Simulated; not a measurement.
# Li15Pd4: structure and electronic properties

This session takes Li15Pd4 and sets out to find the equilibrium cell and compute bands, density of states and charges.

Method: DFT PBEsol, scalar-relativistic, plane waves, PAW.

**Experimental background.**

From “The high-pressure lithium–palladium and lithium–palladium–hydrogen systems”, 2022, pmc:9296626, for a powder of Li15Pd4: lattice constant a 10.676 Å.

How close the calculation comes is told below.

### 1 The starting structure

It takes space group I-43d (No. 220, cubic). Conventional cell: a = 10.559 Å, b = 10.559 Å, c = 10.559 Å, α = 90.00°, β = 90.00°, γ = 90.00°. Around Li (site symmetry -4) lie 8 Li at 2.73 to 2.76 Å and 4 Pd at 2.85 Å. Li (site symmetry 1) is surrounded by 3 Pd at 2.60 to 2.80 Å and 7 Li at 2.69 to 2.90 Å. Pd (site symmetry 3) is surrounded by 12 Li at 2.60 to 2.85 Å.

Structure file:

```cif
data_structure
_symmetry_space_group_name_H-M 'P 1'
_symmetry_Int_Tables_number 1
_cell_length_a 9.1441
_cell_length_b 9.1441
_cell_length_c 9.1441
_cell_angle_alpha 109.471
_cell_angle_beta 109.471
_cell_angle_gamma 109.471
_cell_volume 588.57
loop_
_atom_site_label
_atom_site_type_symbol
_atom_site_fract_x
_atom_site_fract_y
_atom_site_fract_z
_atom_site_occupancy
Li1 Li 0.75000 0.37500 0.62500 1
Li2 Li 0.25000 0.12500 0.87500 1
Li3 Li 0.37500 0.62500 0.75000 1
Li4 Li 0.12500 0.87500 0.25000 1
Li5 Li 0.87500 0.25000 0.12500 1
Li6 Li 0.62500 0.75000 0.37500 1
Li7 Li 0.61591 0.34072 0.03581 1
Li8 Li 0.88409 0.91990 0.72481 1
Li9 Li 0.69509 0.15928 0.77519 1
Li10 Li 0.80491 0.58010 0.46419 1
Li11 Li 0.38409 0.22481 0.41990 1
Li12 Li 0.11591 0.53581 0.84072 1
Li13 Li 0.30491 0.96419 0.08010 1
Li14 Li 0.19509 0.27519 0.65928 1
Li15 Li 0.91990 0.72481 0.88409 1
Li16 Li 0.34072 0.03581 0.61591 1
Li17 Li 0.58010 0.46419 0.80491 1
Li18 Li 0.15928 0.77519 0.69509 1
Li19 Li 0.53581 0.84072 0.11591 1
Li20 Li 0.22481 0.41990 0.38409 1
Li21 Li 0.27519 0.65928 0.19509 1
Li22 Li 0.96419 0.08010 0.30491 1
Li23 Li 0.46419 0.80491 0.58010 1
Li24 Li 0.77519 0.69509 0.15928 1
Li25 Li 0.72481 0.88409 0.91990 1
Li26 Li 0.03581 0.61591 0.34072 1
Li27 Li 0.08010 0.30491 0.96419 1
Li28 Li 0.65928 0.19509 0.27519 1
Li29 Li 0.41990 0.38409 0.22481 1
Li30 Li 0.84072 0.11591 0.53581 1
Pd1 Pd 0.91161 0.50000 0.00000 1
Pd2 Pd 0.58839 0.58839 0.58839 1
Pd3 Pd 0.50000 0.00000 0.91161 1
Pd4 Pd 0.00000 0.91161 0.50000 1
Pd5 Pd 0.08839 0.08839 0.08839 1
Pd6 Pd 0.41161 0.50000 0.00000 1
Pd7 Pd 0.50000 0.00000 0.41161 1
Pd8 Pd 0.00000 0.41161 0.50000 1
```

Source of the structure: the Materials Project (structure only).

### 2 Probe: one point at the start

Input file input.yaml:

```yaml
crystal:
  lattice:
    - [-5.2793235167, 5.2793235167, 5.2793235167]
    - [5.2793235167, -5.2793235167, 5.2793235167]
    - [5.2793235167, 5.2793235167, -5.2793235167]
  atoms:
    - { symbol: Li, position: [0.75, 0.375, 0.625] }
    - { symbol: Li, position: [0.25, 0.125, 0.875] }
    - { symbol: Li, position: [0.375, 0.625, 0.75] }
    - { symbol: Li, position: [0.125, 0.875, 0.25] }
    - { symbol: Li, position: [0.875, 0.25, 0.125] }
    - { symbol: Li, position: [0.625, 0.75, 0.375] }
    - { symbol: Li, position: [0.61591006, 0.3407184, 0.03580832] }
    - { symbol: Li, position: [0.88408994, 0.91989826, 0.72480834] }
    - { symbol: Li, position: [0.69508992, 0.1592816, 0.77519166] }
    - { symbol: Li, position: [0.80491008, 0.58010174, 0.46419168] }
    - { symbol: Li, position: [0.38408994, 0.22480834, 0.41989826] }
    - { symbol: Li, position: [0.11591006, 0.53580832, 0.8407184] }
    - { symbol: Li, position: [0.30491008, 0.96419168, 0.08010174] }
    - { symbol: Li, position: [0.19508992, 0.27519166, 0.6592816] }
    - { symbol: Li, position: [0.91989826, 0.72480834, 0.88408994] }
    - { symbol: Li, position: [0.3407184, 0.03580832, 0.61591006] }
    - { symbol: Li, position: [0.58010174, 0.46419168, 0.80491008] }
    - { symbol: Li, position: [0.1592816, 0.77519166, 0.69508992] }
    - { symbol: Li, position: [0.53580832, 0.8407184, 0.11591006] }
    - { symbol: Li, position: [0.22480834, 0.41989826, 0.38408994] }
    - { symbol: Li, position: [0.27519166, 0.6592816, 0.19508992] }
    - { symbol: Li, position: [0.96419168, 0.08010174, 0.30491008] }
    - { symbol: Li, position: [0.46419168, 0.80491008, 0.58010174] }
    - { symbol: Li, position: [0.77519166, 0.69508992, 0.1592816] }
    - { symbol: Li, position: [0.72480834, 0.88408994, 0.91989826] }
    - { symbol: Li, position: [0.03580832, 0.61591006, 0.3407184] }
    - { symbol: Li, position: [0.08010174, 0.30491008, 0.96419168] }
    - { symbol: Li, position: [0.6592816, 0.19508992, 0.27519166] }
    - { symbol: Li, position: [0.41989826, 0.38408994, 0.22480834] }
    - { symbol: Li, position: [0.8407184, 0.11591006, 0.53580832] }
    - { symbol: Pd, position: [0.91160602, 0.5, 0.0] }
    - { symbol: Pd, position: [0.58839398, 0.58839398, 0.58839398] }
    - { symbol: Pd, position: [0.5, 0.0, 0.91160602] }
    - { symbol: Pd, position: [0.0, 0.91160602, 0.5] }
    - { symbol: Pd, position: [0.08839398, 0.08839398, 0.08839398] }
    - { symbol: Pd, position: [0.41160602, 0.5, 0.0] }
    - { symbol: Pd, position: [0.5, 0.0, 0.41160602] }
    - { symbol: Pd, position: [0.0, 0.41160602, 0.5] }
basis:
  ecutwfc: 420
kpoints:
  mp_grid: { grid: [4, 4, 4] }
hamiltonian:
  xc: pbesol
scf:
  occupations: { method: gaussian, width: 0.1 }
output:
  forces: true
  stress: true
  eigenvalues: true
```

Launch:

```sh
dft run input.yaml --threads 8 --pin off --max-ram 22528MiB --backend cpu --events-out ev --progress --plain --runs-dir out
```

Output (excerpt; [...] marks lines left out):

```text
[...]
SCF converged after 7 iterations
Free energy (F): -61351.589191 eV
[...]
E sigma→0 (E₀):  -61351.555736 eV
Entropy (-TS):   -0.066910 eV (-1.761 meV/atom)
Fermi energy:    5.358666 eV
[...]
--- Forces (eV/Å), atoms counted from 1 ---
  atom   1  Li     0.00000000     0.00000000     0.00000000
  atom   2  Li     0.00000000     0.00000000     0.00000000
  atom   3  Li     0.00000000    -0.00000000     0.00000000
  atom   4  Li    -0.00000000    -0.00000000     0.00000000
  atom   5  Li     0.00000000     0.00000000    -0.00000000
  atom   6  Li     0.00000000     0.00000000     0.00000000
  atom   7  Li     0.00431198    -0.00302279     0.01790028
  atom   8  Li     0.00431198     0.00302279    -0.01790028
[...]
--- Stress (GPa, compression-positive) ---
       -0.305384      -0.000000       0.000000
        0.000000      -0.305384       0.000000
        0.000000       0.000000      -0.305384
  P = ⅓ Tr σ = -0.3054 GPa (-3.054 kbar)
--- Band table (eV; the first three rows and the last of 8) ---
[...]
```

Wall time 6.5 s (8 threads of Intel Xeon Platinum 8488C (Sapphire Rapids), shared host); peak memory 2.9 GiB.

Read-out: pressure -0.3 GPa, largest force 0.02 eV/Å, gap on this mesh none (metal). By this gap the next run takes a mesh of 6×6×6.

(Continued in part 2 of 3.)
